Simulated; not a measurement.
# WS2: symmetry broken, then relaxed and further scans, part 2 of 4

Aim: for WS2, disturb the structure and relax it again.

DFT r2SCAN, scalar-relativistic, plane waves, PAW. The steps go on from the part before.

## 5. Relaxation of the disturbed structure

input.yaml

```yaml
crystal:
  lattice:
    - [3.1810953792, 0.0, 0.0]
    - [-1.5905476896, 2.7549094103, 0.0]
    - [0.0, 0.0, 16.950739929]
  atoms:
    - { symbol: W, position: [0.377862827, 0.7300670331, 0.0052194389] }
    - { symbol: S, position: [0.6444019198, 0.3016331501, 0.9054127705] }
    - { symbol: S, position: [0.6444019198, 0.3016331501, 0.0893677907] }
basis:
  ecutwfc: 500
kpoints:
  mp_grid: { grid: [12, 12, 2] }
hamiltonian:
  xc: r2scan
scf:
  occupations: { method: gaussian, width: 0.05 }
output:
  forces: true
  stress: true
  eigenvalues: true
relax:
  adjacent_minimum: "off"
  f_tol: 0.01
  max_steps: 80
  cell: { stress_tol: 0.1 }
```

The run is started by

```sh
> dft run input.yaml --threads 2 --pin off --max-ram 5120MiB --backend cpu --events-out ev --progress --plain --runs-dir out
```

The log of the run:

```text
Warning: RAYON_NUM_THREADS=2 ignored (pool sized by the plan → 2); use --threads N
Engine: dft, x86_64-unknown-linux-gnu
Pseudopotentials: kind: paw
Pseudopotential: W, paw, valence charge 14, recommended cutoff 500 eV (meta_gga), W.paw
Pseudopotential: S, paw, valence charge 6, recommended cutoff 500 eV (meta_gga), S.paw
Functional definition: r2SCAN
  parameter k0 = 0.174
  parameter k1 = 0.065
  parameter a1 = 4.9479
  exchange = r2scan_x(k0 = k0, k1 = k1, a1 = a1)
  correlation = r2scan_c
Crystal: 3 atoms, lattice volume = 148.550 Å³
Basis set: ecut = 500 eV, 3763 PW (Γ), exchange–correlation on 96×96×500 points (64 copies of the dense FFT grid, shifted against one another)
Bands: 17, of which v1, the nominal top of the filled ones, is band 13 counted from 1 (12 counted from 0)
Symmetry: 1 space group operations
Space group: P1 (ITA 1), of the structure as read, at distance tolerance 5.3e-5 Å
k-points: 148 of 288 (time reversal used)
Non-local potential: W, projectors of the file, l = 0: 3, l = 1: 2, l = 2: 2, l = 3: 1
Non-local potential: S, projectors of the file, l = 0: 2, l = 1: 2, l = 2: 2
PAW form: soft (Blöchl's): semilocal exchange-correlation on the pseudo side does not see the compensation charge
PAW frozen core: W, regenerated for the run's functional (the file was generated under x = pbe(κ = 0.804, μ = 0.2195149727645171), c = pbe(β = 0.06672455060314922))
PAW frozen core: S, regenerated for the run's functional (the file was generated under x = pbe(κ = 0.804, μ = 0.2195149727645171), c = pbe(β = 0.06672455060314922))
PAW one-centre angular grid: W, 590 points (default); XC on 160 Gauss nodes
PAW one-centre angular grid: S, 302 points (default); XC on 160 Gauss nodes
Initial density: superposition of atomic densities (neutral atoms: chi_scale 0, normalization atom), corrected by the library's trained network
Initial wavefunctions: pseudopotential atomic-orbital guess
Functional: x = r2scan, c = r2scan; τ floored in thin density (d = 2e-4 eV/Å³)
SCF iter   1: F=—  HF=-12210.417503 eV  |F-HF|=—  |Δ(HF+E_count)|=         —  Δρ=5.60e-3  dr2=5.55e-2  dr2_τ=1.03e-1  ethr=1.77e-3  ⟨swp⟩=9.2  Hψ=18400  notcnv=0
preconditioner: auto → none  [insulator: Δε(μ)=1.296 eV  Ē_g=9.124 eV  σ=0.050 eV  W_gap=1.00  n_scr=10 (ndim 8)  ℏωp=12.9 eV  f_vac=0.609  D(μ)=0.00/eV (n_scr^D=0)  ε∞_Penn≈3.0]
SCF iter   2: F=—  HF=-12210.521947 eV  |F-HF|=—  |Δ(HF+E_count)|=   1.04e-1  Δρ=6.74e-3  dr2=3.09e-1  dr2_τ=9.37e-3  ethr=2.14e-4  ⟨swp⟩=4.1  Hψ=7129  notcnv=0  recentre
SCF iter   3: F=—  HF=-12210.482666 eV  |F-HF|=—  |Δ(HF+E_count)|=   3.93e-2  Δρ=3.77e-3  dr2=1.85e-2  dr2_τ=6.59e-4  ethr=2.14e-4  ⟨swp⟩=3.4  Hψ=5002  notcnv=0
SCF iter   4: F=—  HF=-12210.487513 eV  |F-HF|=—  |Δ(HF+E_count)|=   4.85e-3  Δρ=2.13e-3  dr2=1.10e-2  dr2_τ=8.16e-4  ethr=7.10e-5  ⟨swp⟩=2.3  Hψ=4455  notcnv=0
SCF iter   5: F=—  HF=-12210.488573 eV  |F-HF|=—  |Δ(HF+E_count)|=   1.06e-3  Δρ=4.70e-4  dr2=8.71e-4  dr2_τ=5.45e-5  ethr=4.24e-5  ⟨swp⟩=2.5  Hψ=4331  notcnv=0
SCF iter   6: F=—  HF=-12210.488469 eV  |F-HF|=—  |Δ(HF+E_count)|=   1.04e-4  Δρ=2.54e-4  dr2=6.44e-5  dr2_τ=3.12e-6  ethr=3.35e-6  ⟨swp⟩=2.5  Hψ=3779  notcnv=0
SCF iter   7: F=—  HF=-12210.488519 eV  |F-HF|=—  |Δ(HF+E_count)|=   4.98e-5  Δρ=5.99e-5  dr2=3.12e-6  dr2_τ=1.75e-7  ethr=2.48e-7  ⟨swp⟩=2.7  Hψ=5027  notcnv=0
SCF iter   8: F=—  HF=-12210.488522 eV  |F-HF|=—  |Δ(HF+E_count)|=   2.48e-6  Δρ=2.03e-5  dr2=6.11e-7  dr2_τ=3.38e-8  ethr=1.20e-8  ⟨swp⟩=2.2  Hψ=4478  notcnv=0
SCF iter   9: F=-12210.488522 eV  HF=-12210.488522 eV  |F-HF|=3.06e-8  |Δ(HF+E_count)|=   4.06e-7  Δρ=5.04e-6  dr2=3.65e-8  dr2_τ=2.12e-9  ethr=3.85e-10  ⟨swp⟩=6.4  Hψ=15129  notcnv=0
SCF 1 converged in 9 iterations: F = -12210.488522 eV  dr2 = 3.65e-8
relax step   1: F+E_penalty+E_count = -12210.48852221 eV  Δ(F+E_penalty+E_count) = +0.000e0 eV  max|allowed force component| = 6.046e0 eV/Å  Δτ_max = 0.0000 Å  P = +2.802 GPa  Ω = 148.550 Å³  (9 SCF iters, dr2 threshold 1.00e-7 eV, accepted)
Crystal: 3 atoms, lattice volume = 148.511 Å³
Basis set: ecut = 500 eV, 3755 PW (Γ), exchange–correlation on 96×96×500 points (64 copies of the dense FFT grid, shifted against one another)
Initial density: handed on by an earlier stage of this run
Initial wavefunctions: those handed on with the density
iter 1 solved again at ethr=4.75e-4 eV; its pass at ethr=3.10e-3 eV (dr2=1.23e-1 eV) is discarded
SCF iter   1: F=—  HF=-12210.853544 eV  |F-HF|=—  |Δ(HF+E_count)|=         —  Δρ=1.04e-2  dr2=1.24e-1  dr2_τ=4.93e0  ethr=4.75e-4  ⟨swp⟩=1.3  Hψ=20572  notcnv=0
preconditioner: auto → none  [insulator: Δε(μ)=1.889 eV  Ē_g=9.237 eV  σ=0.050 eV  W_gap=1.00  n_scr=10 (ndim 8)  ℏωp=12.9 eV  f_vac=0.611  D(μ)=0.00/eV (n_scr^D=0)  ε∞_Penn≈3.0]
SCF iter   2: F=—  HF=-12211.575685 eV  |F-HF|=—  |Δ(HF+E_count)|=   7.22e-1  Δρ=6.88e-3  dr2=1.59e-1  dr2_τ=7.51e-3  ethr=4.75e-4  ⟨swp⟩=3.3  Hψ=5606  notcnv=0
SCF iter   3: F=—  HF=-12211.562338 eV  |F-HF|=—  |Δ(HF+E_count)|=   1.33e-2  Δρ=4.75e-3  dr2=6.14e-2  dr2_τ=3.56e-3  ethr=4.75e-4  ⟨swp⟩=3.2  Hψ=5127  notcnv=0
SCF iter   4: F=—  HF=-12211.559125 eV  |F-HF|=—  |Δ(HF+E_count)|=   3.21e-3  Δρ=2.59e-3  dr2=1.60e-2  dr2_τ=5.89e-4  ethr=2.36e-4  ⟨swp⟩=2.5  Hψ=3992  notcnv=0
SCF iter   5: F=—  HF=-12211.559658 eV  |F-HF|=—  |Δ(HF+E_count)|=   5.33e-4  Δρ=1.45e-3  dr2=1.10e-2  dr2_τ=4.62e-4  ethr=6.15e-5  ⟨swp⟩=2.3  Hψ=4198  notcnv=0
SCF iter   6: F=—  HF=-12211.558978 eV  |F-HF|=—  |Δ(HF+E_count)|=   6.80e-4  Δρ=6.23e-4  dr2=8.55e-4  dr2_τ=3.08e-5  ethr=4.23e-5  ⟨swp⟩=1.6  Hψ=2726  notcnv=0
SCF iter   7: F=—  HF=-12211.559040 eV  |F-HF|=—  |Δ(HF+E_count)|=   6.21e-5  Δρ=1.70e-4  dr2=3.57e-5  dr2_τ=2.25e-6  ethr=3.29e-6  ⟨swp⟩=2.2  Hψ=3921  notcnv=0
SCF iter   8: F=—  HF=-12211.559052 eV  |F-HF|=—  |Δ(HF+E_count)|=   1.14e-5  Δρ=5.52e-5  dr2=5.39e-6  dr2_τ=1.66e-7  ethr=1.37e-7  ⟨swp⟩=2.1  Hψ=4243  notcnv=0
SCF iter   9: F=-12211.559052 eV  HF=-12211.559052 eV  |F-HF|=4.00e-8  |Δ(HF+E_count)|=   6.07e-7  Δρ=8.52e-6  dr2=1.06e-7  dr2_τ=1.67e-8  ethr=1.15e-9  ⟨swp⟩=7.1  Hψ=17168  notcnv=0
SCF 2 converged in 9 iterations: F = -12211.559052 eV  dr2 = 1.06e-7
relax step   2: F+E_penalty+E_count = -12211.55905243 eV  Δ(F+E_penalty+E_count) = -1.071e0 eV  max|allowed force component| = 1.020e0 eV/Å  Δτ_max = 0.1976 Å  P = +0.234 GPa  Ω = 148.511 Å³  energy of the carried Pulay correction = +3.942e-6 eV  (9 SCF iters, dr2 threshold 3.00e-7 eV, accepted)
Crystal: 3 atoms, lattice volume = 148.103 Å³
Basis set: ecut = 500 eV, 3751 PW (Γ), exchange–correlation on 96×96×500 points (64 copies of the dense FFT grid, shifted against one another)
iter 1 solved again at ethr=2.61e-5 eV; its pass at ethr=3.10e-3 eV (dr2=6.79e-3 eV) is discarded
SCF iter   1: F=—  HF=-12211.557367 eV  |F-HF|=—  |Δ(HF+E_count)|=         —  Δρ=2.33e-3  dr2=6.33e-3  dr2_τ=1.76e-1  ethr=2.61e-5  ⟨swp⟩=2.0  Hψ=19954  notcnv=0
preconditioner: auto → none  [insulator: Δε(μ)=1.946 eV  Ē_g=9.232 eV  σ=0.050 eV  W_gap=1.00  n_scr=10 (ndim 8)  ℏωp=12.9 eV  f_vac=0.610  D(μ)=0.00/eV (n_scr^D=0)  ε∞_Penn≈3.0]
SCF iter   2: F=—  HF=-12211.613394 eV  |F-HF|=—  |Δ(HF+E_count)|=   5.60e-2  Δρ=1.17e-3  dr2=4.16e-3  dr2_τ=1.02e-4  ethr=2.44e-5  ⟨swp⟩=2.0  Hψ=5032  notcnv=0
SCF iter   3: F=—  HF=-12211.614905 eV  |F-HF|=—  |Δ(HF+E_count)|=   1.51e-3  Δρ=1.18e-3  dr2=1.39e-2  dr2_τ=1.91e-4  ethr=1.60e-5  ⟨swp⟩=2.9  Hψ=5430  notcnv=0  recentre
SCF iter   4: F=—  HF=-12211.613228 eV  |F-HF|=—  |Δ(HF+E_count)|=   1.68e-3  Δρ=4.27e-4  dr2=2.36e-4  dr2_τ=3.00e-5  ethr=1.60e-5  ⟨swp⟩=2.2  Hψ=3587  notcnv=0
SCF iter   5: F=—  HF=-12211.613310 eV  |F-HF|=—  |Δ(HF+E_count)|=   8.20e-5  Δρ=2.30e-4  dr2=1.63e-4  dr2_τ=1.35e-5  ethr=9.08e-7  ⟨swp⟩=2.4  Hψ=4093  notcnv=0
SCF iter   6: F=—  HF=-12211.613296 eV  |F-HF|=—  |Δ(HF+E_count)|=   1.44e-5  Δρ=1.14e-4  dr2=8.18e-6  dr2_τ=7.50e-7  ethr=6.28e-7  ⟨swp⟩=2.1  Hψ=3305  notcnv=0
SCF iter   7: F=—  HF=-12211.613301 eV  |F-HF|=—  |Δ(HF+E_count)|=   5.61e-6  Δρ=2.46e-5  dr2=4.81e-7  dr2_τ=6.26e-8  ethr=3.14e-8  ⟨swp⟩=2.1  Hψ=4236  notcnv=0
SCF iter   8: F=-12211.613301 eV  HF=-12211.613301 eV  |F-HF|=1.14e-9  |Δ(HF+E_count)|=   1.12e-7  Δρ=4.72e-6  dr2=1.71e-8  dr2_τ=4.36e-9  ethr=1.15e-9  ⟨swp⟩=8.4  Hψ=14679  notcnv=0
SCF 3 converged in 8 iterations: F = -12211.613301 eV  dr2 = 1.71e-8
relax step   3: F+E_penalty+E_count = -12211.61330134 eV  Δ(F+E_penalty+E_count) = -5.425e-2 eV  max|allowed force component| = 4.607e-2 eV/Å  Δτ_max = 0.0359 Å  P = +0.027 GPa  Ω = 148.103 Å³  energy of the carried Pulay correction = +4.547e-5 eV  (8 SCF iters, dr2 threshold 3.00e-7 eV, accepted)
Crystal: 3 atoms, lattice volume = 148.226 Å³
iter 1 solved again at ethr=1.14e-7 eV; its pass at ethr=3.10e-3 eV (dr2=2.97e-5 eV) is discarded
SCF iter   1: F=—  HF=-12211.613551 eV  |F-HF|=—  |Δ(HF+E_count)|=         —  Δρ=1.50e-4  dr2=2.74e-5  dr2_τ=7.94e-5  ethr=1.14e-7  ⟨swp⟩=3.7  Hψ=19770  notcnv=0
preconditioner: auto → none  [insulator: Δε(μ)=1.921 eV  Ē_g=9.236 eV  σ=0.050 eV  W_gap=1.00  n_scr=10 (ndim 8)  ℏωp=12.9 eV  f_vac=0.610  D(μ)=0.00/eV (n_scr^D=0)  ε∞_Penn≈3.0]
SCF iter   2: F=—  HF=-12211.613610 eV  |F-HF|=—  |Δ(HF+E_count)|=   5.97e-5  Δρ=6.16e-5  dr2=2.95e-6  dr2_τ=5.22e-7  ethr=1.05e-7  ⟨swp⟩=2.2  Hψ=4594  notcnv=0
SCF iter   3: F=—  HF=-12211.613612 eV  |F-HF|=—  |Δ(HF+E_count)|=   1.24e-6  Δρ=2.79e-5  dr2=2.17e-6  dr2_τ=1.41e-7  ethr=1.13e-8  ⟨swp⟩=2.0  Hψ=3848  notcnv=0
SCF iter   4: F=—  HF=-12211.613612 eV  |F-HF|=—  |Δ(HF+E_count)|=   6.43e-7  Δρ=2.28e-5  dr2=5.74e-6  dr2_τ=7.84e-8  ethr=8.35e-9  ⟨swp⟩=2.5  Hψ=4309  notcnv=0  recentre
SCF iter   5: F=—  HF=-12211.613612 eV  |F-HF|=—  |Δ(HF+E_count)|=   7.07e-7  Δρ=1.00e-5  dr2=3.61e-7  dr2_τ=7.20e-9  ethr=8.35e-9  ⟨swp⟩=2.2  Hψ=3358  notcnv=0
SCF iter   6: F=-12211.613611 eV  HF=-12211.613611 eV  |F-HF|=1.45e-8  |Δ(HF+E_count)|=   7.86e-9  Δρ=4.67e-6  dr2=3.32e-8  dr2_τ=2.45e-9  ethr=5.43e-10  ⟨swp⟩=6.9  Hψ=12808  notcnv=0
SCF 4 converged in 6 iterations: F = -12211.613611 eV  dr2 = 3.32e-8
relax step   4: F+E_penalty+E_count = -12211.61361148 eV  Δ(F+E_penalty+E_count) = -3.101e-4 eV  max|allowed force component| = 1.218e-2 eV/Å  Δτ_max = 0.0027 Å  P = +0.083 GPa  Ω = 148.226 Å³  energy of the carried Pulay correction = +3.293e-5 eV  (6 SCF iters, dr2 threshold 1.41e-7 eV, accepted)
Crystal: 3 atoms, lattice volume = 148.495 Å³
Basis set: ecut = 500 eV, 3759 PW (Γ), exchange–correlation on 96×96×500 points (64 copies of the dense FFT grid, shifted against one another)
iter 1 solved again at ethr=3.44e-7 eV; its pass at ethr=3.10e-3 eV (dr2=8.95e-5 eV) is discarded
SCF iter   1: F=—  HF=-12211.613628 eV  |F-HF|=—  |Δ(HF+E_count)|=         —  Δρ=1.45e-4  dr2=7.77e-5  dr2_τ=1.47e-4  ethr=3.44e-7  ⟨swp⟩=3.1  Hψ=18970  notcnv=0
preconditioner: auto → none  [insulator: Δε(μ)=1.901 eV  Ē_g=9.228 eV  σ=0.050 eV  W_gap=1.00  n_scr=10 (ndim 8)  ℏωp=12.9 eV  f_vac=0.611  D(μ)=0.00/eV (n_scr^D=0)  ε∞_Penn≈3.0]
SCF iter   2: F=—  HF=-12211.613795 eV  |F-HF|=—  |Δ(HF+E_count)|=   1.68e-4  Δρ=2.07e-4  dr2=2.28e-4  dr2_τ=1.06e-5  ethr=2.99e-7  ⟨swp⟩=2.7  Hψ=5186  notcnv=0  recentre
SCF iter   3: F=—  HF=-12211.613758 eV  |F-HF|=—  |Δ(HF+E_count)|=   3.74e-5  Δρ=5.17e-5  dr2=2.31e-6  dr2_τ=2.94e-7  ethr=2.99e-7  ⟨swp⟩=2.0  Hψ=3544  notcnv=0
SCF iter   4: F=—  HF=-12211.613759 eV  |F-HF|=—  |Δ(HF+E_count)|=   8.07e-7  Δρ=1.97e-5  dr2=4.82e-7  dr2_τ=5.56e-8  ethr=8.90e-9  ⟨swp⟩=2.0  Hψ=3896  notcnv=0
SCF iter   5: F=—  HF=-12211.613759 eV  |F-HF|=—  |Δ(HF+E_count)|=   2.23e-7  Δρ=8.50e-6  dr2=6.40e-7  dr2_τ=1.10e-8  ethr=1.85e-9  ⟨swp⟩=2.9  Hψ=4962  notcnv=0
SCF iter   6: F=—  HF=-12211.613759 eV  |F-HF|=—  |Δ(HF+E_count)|=   5.69e-8  Δρ=5.08e-6  dr2=1.28e-7  dr2_τ=3.17e-9  ethr=1.85e-9  ⟨swp⟩=2.0  Hψ=3066  notcnv=0
SCF iter   7: F=-12211.613759 eV  HF=-12211.613759 eV  |F-HF|=4.33e-9  |Δ(HF+E_count)|=   5.57e-9  Δρ=2.12e-6  dr2=8.80e-9  dr2_τ=2.23e-10  ethr=3.61e-10  ⟨swp⟩=6.0  Hψ=11153  notcnv=0
SCF 5 converged in 7 iterations: F = -12211.613759 eV  dr2 = 8.80e-9
relax step   5: F+E_penalty+E_count = -12211.61375907 eV  Δ(F+E_penalty+E_count) = -1.476e-4 eV  max|allowed force component| = 6.830e-4 eV/Å  Δτ_max = 0.0008 Å  P = +0.006 GPa  Ω = 148.495 Å³  energy of the carried Pulay correction = +5.543e-6 eV  (7 SCF iters, dr2 threshold 9.38e-8 eV, accepted)
Initial wavefunctions: pseudopotential atomic-orbital guess (no wavefunctions were taken with the density)
iter 1 solved again at ethr=3.68e-7 eV; its pass at ethr=3.10e-3 eV (dr2=9.56e-5 eV) is discarded
SCF iter   1: F=—  HF=-12211.613750 eV  |F-HF|=—  |Δ(HF+E_count)|=         —  Δρ=2.98e-6  dr2=9.47e-9  dr2_τ=3.12e-9  ethr=3.68e-7  ⟨swp⟩=4.1  Hψ=26781  notcnv=0
eigensolver tolerance schedule: the retry pair's looser diagonalisation over-reported the residual by 10091.00 of it (diagonalisation noise at an unbounded share of the residual, at the tolerance the schedule requests for it); recorded, not acted on — ethr = c·dr2/N_el stays at c = 1.0e-1
preconditioner: auto → none  [insulator: Δε(μ)=1.897 eV  Ē_g=9.228 eV  σ=0.050 eV  W_gap=1.00  n_scr=10 (ndim 8)  ℏωp=12.9 eV  f_vac=0.611  D(μ)=0.00/eV (n_scr^D=0)  ε∞_Penn≈3.0]
SCF iter   2: F=—  HF=-12211.613750 eV  |F-HF|=—  |Δ(HF+E_count)|=   7.67e-7  Δρ=2.26e-6  dr2=4.62e-8  dr2_τ=1.22e-9  ethr=3.64e-11  ⟨swp⟩=5.2  Hψ=8447  notcnv=0
SCF iter   3: F=—  HF=-12211.613750 eV  |F-HF|=—  |Δ(HF+E_count)|=   2.55e-7  Δρ=1.25e-6  dr2=2.84e-9  dr2_τ=4.42e-10  ethr=3.64e-11  ⟨swp⟩=3.1  Hψ=4850  notcnv=0
SCF iter   4: F=—  HF=-12211.613755 eV  |F-HF|=—  |Δ(HF+E_count)|=   4.73e-6  Δρ=4.63e-7  dr2=1.81e-10  dr2_τ=7.28e-11  ethr=1.09e-11  ⟨swp⟩=3.4  Hψ=5886  notcnv=0
SCF iter   5: F=-12211.613755 eV  HF=-12211.613755 eV  |F-HF|=2.77e-9  |Δ(HF+E_count)|=   1.17e-7  Δρ=1.21e-7  dr2=5.53e-11  dr2_τ=4.78e-12  ethr=1.00e-12  ⟨swp⟩=8.4  Hψ=14000  notcnv=0
SCF 6 converged in 5 iterations: F = -12211.613755 eV  dr2 = 5.53e-11
relax step   6: F+E_penalty+E_count = -12211.61375487 eV  Δ(F+E_penalty+E_count) = +4.203e-6 eV  max|allowed force component| = 6.876e-4 eV/Å  Δτ_max = 0.0000 Å  P = +0.006 GPa  Ω = 148.495 Å³  stress off target by 1.22e-2 GPa  SCF on the basis re-selected at this cell (its energy is not comparable with the rows above)  (5 SCF iters)
basis re-selected at this cell: Δ(F+E_penalty+E_count) = +4.203e-6 eV, ΔP = -0.000 GPa vs the last step (what re-selecting the basis moved, of the pressure what is left beyond the Pulay correction that the steps carried, after the strain that the cell walked since its last selection, with what the two solves' SCF thresholds leave and, on support functions, any second-order correction that the steps lacked; it is no measure of the basis error at this ecutwfc). This SCF's stress stands 1.22e-2 GPa from its target on what of the cell is left free (relax.cell.stress_tol is 1.00e-1 GPa) and its largest allowed force component is 6.88e-4 eV/Å (relax.f_tol is 1.00e-2 eV/Å): within both
SCF converged after 5 iterations
Free energy (F): -12211.613755 eV
Harris-Foulkes:  -12211.613755 eV  (|F-HF|=2.77e-9)
Internal energy: -12211.613755 eV  (E = F + TS)
E sigma→0 (E₀):  -12211.613755 eV
Fermi energy:    1.076556 eV
--- Per-component energies (eV) ---
  E_band       = -487.439190
  E_kinetic    = 666.314932
  E_local      = -12418.751602  (includes V_loc(G=0)·N_el)
  E_nonlocal   = 57.703877
  E_hartree    = 5889.137159
  E_xc         = -433.095690
  E_vxc        = -449.910501  (∫ρ·V_xc dr)
  E_paw        = -9812.183805  (= ΣΔE_a)
  E_vpaw       = -143.573466  (= ΣTr[D̂ρ^β])
  E_aug_tail   = -0.000047  (compensation charges beyond the density's cutoff)
  E_vtau       = 22.502534  (kinetic-family band-sum trace: ∫τ·v_τ [+ j·A + Jᵃ·Aᵃ] dr)
  E_ewald      = 3840.068904
  E_core_change = -0.807482  (= ΣΔE_core)
  E_smearing   = -0.000000  (= −TS)
  E_closure    = -0.000000  (closes the sum)
  Σ components = -12211.613755   (vs F -12211.613755, Δ=0.00e0)
--- Forces (eV/Å), atoms counted from 1 ---
  atom   1  W     -0.00027522    -0.00017502    -0.00048484
  atom   2  S      0.00013778    -0.00019477    -0.00020349
  atom   3  S      0.00013708     0.00037036     0.00068731
  max |Σ_I F_I| component: 1.02e-6 eV/Å
--- Stress (GPa, compression-positive) ---
        0.004181      -0.002369       0.000002
       -0.002369       0.011427       0.000953
        0.000002       0.000953       0.001502
  P = ⅓ Tr σ = 0.0057 GPa (0.057 kbar)
--- Band table (eV; the first three rows and the last of 148) ---
  k-point 0: bands = ["-75.7664", "-39.4012", "-39.2455", "-39.2453", "-15.3817", "-13.6321", "-6.4981", "-2.9460", "-2.9445", "-2.0916", "-1.6571", "-1.6563", "0.1285", "3.2034", "3.2043", "3.3616", "3.3628"]
  k-point 1: bands = ["-75.7664", "-39.4011", "-39.2455", "-39.2453", "-15.3817", "-13.6321", "-6.4981", "-2.9460", "-2.9445", "-2.0916", "-1.6571", "-1.6563", "0.1285", "3.2034", "3.2043", "3.3616", "3.3628"]
  k-point 2: bands = ["-75.7651", "-39.3966", "-39.2700", "-39.2512", "-15.2623", "-13.5899", "-6.3568", "-3.2448", "-2.8304", "-2.5416", "-1.8416", "-1.4114", "0.0606", "3.0969", "3.1255", "3.2540", "3.4253"]
  k-point 147: bands = ["-75.7475", "-39.6028", "-39.3329", "-39.3296", "-13.1826", "-12.8910", "-6.6420", "-5.2296", "-4.5052", "-3.5121", "-2.1201", "-1.3018", "-0.8495", "3.1228", "3.5876", "4.5245", "5.1358"]
--- Relaxed structure (5 steps of the walk, 5 accepted, 1 SCFs on fresh bases) ---
  F+E_penalty+E_count = -12211.61375487 eV   max|allowed force component| = 6.876e-4 eV/Å   (the final SCF, on the basis selected at the relaxed cell)
  cell:  # Å, volume = 148.4954 Å³
    - [3.181028723560338, 0.0001015881437272892, 0.0022248161583152573]
    - [-1.590426383866976, 2.7545252752670106, -0.000270299312650832]
    - [0.01185512397271248, 0.0051814287031068905, 16.946928444101687]
  atoms:
    - { symbol: W, position: [0.33332948299070253, 0.6666615418552954, 5.671500229299206e-7] }
    - { symbol: S, position: [0.6675323164239892, 0.3336919582701373, 0.9079957441543131] }
    - { symbol: S, position: [0.665804867185308, 0.3329798331745675, 0.09200368879566433] }
```

Run time: 4.4 min. Hardware: 2 threads of Intel Xeon Platinum 8175M at 2.50GHz (Skylake/Cascade Lake), shared host; peak memory 1 GiB.

The steps of the relaxation:

| step | E - E(step 1) (eV/cell) | largest force component (eV/Å) | pressure (GPa) | volume (Å³) |
| --- | --- | --- | --- | --- |
| 1 | 0.0000 | 6.0458 | 2.80 | 148.55 |
| 2 | -1.0705 | 1.0198 | 0.23 | 148.51 |
| 3 | -1.1248 | 0.0461 | 0.03 | 148.10 |
| 4 | -1.1251 | 0.0122 | 0.08 | 148.23 |
| 5 | -1.1252 | 0.0007 | 0.01 | 148.50 |
| 6 | -1.1252 | 0.0007 | 0.01 | 148.50 |

Step 1 is the start. Step 6 repeats the geometry before it on a plane-wave basis chosen anew for that cell, so its energy need not be comparable with the rows above.

|  | before | after | change |
| --- | --- | --- | --- |
| a (Å) | 3.181 | 3.181 | 0.0 % |
| b (Å) | 3.181 | 3.181 | 0.0 % |
| c (Å) | 16.951 | 16.947 | 0.0 % |
| β (°) | 90.00 | 89.92 | -0.1 % |
| volume (Å³/atom) | 49.52 | 49.50 | 0.0 % |
| shortest distance (Å) | 2.125 | 2.409 | +13.3 % |
| space group (0.01 Å) | P1 | Cm | changed |

[end of part 2 of 4]
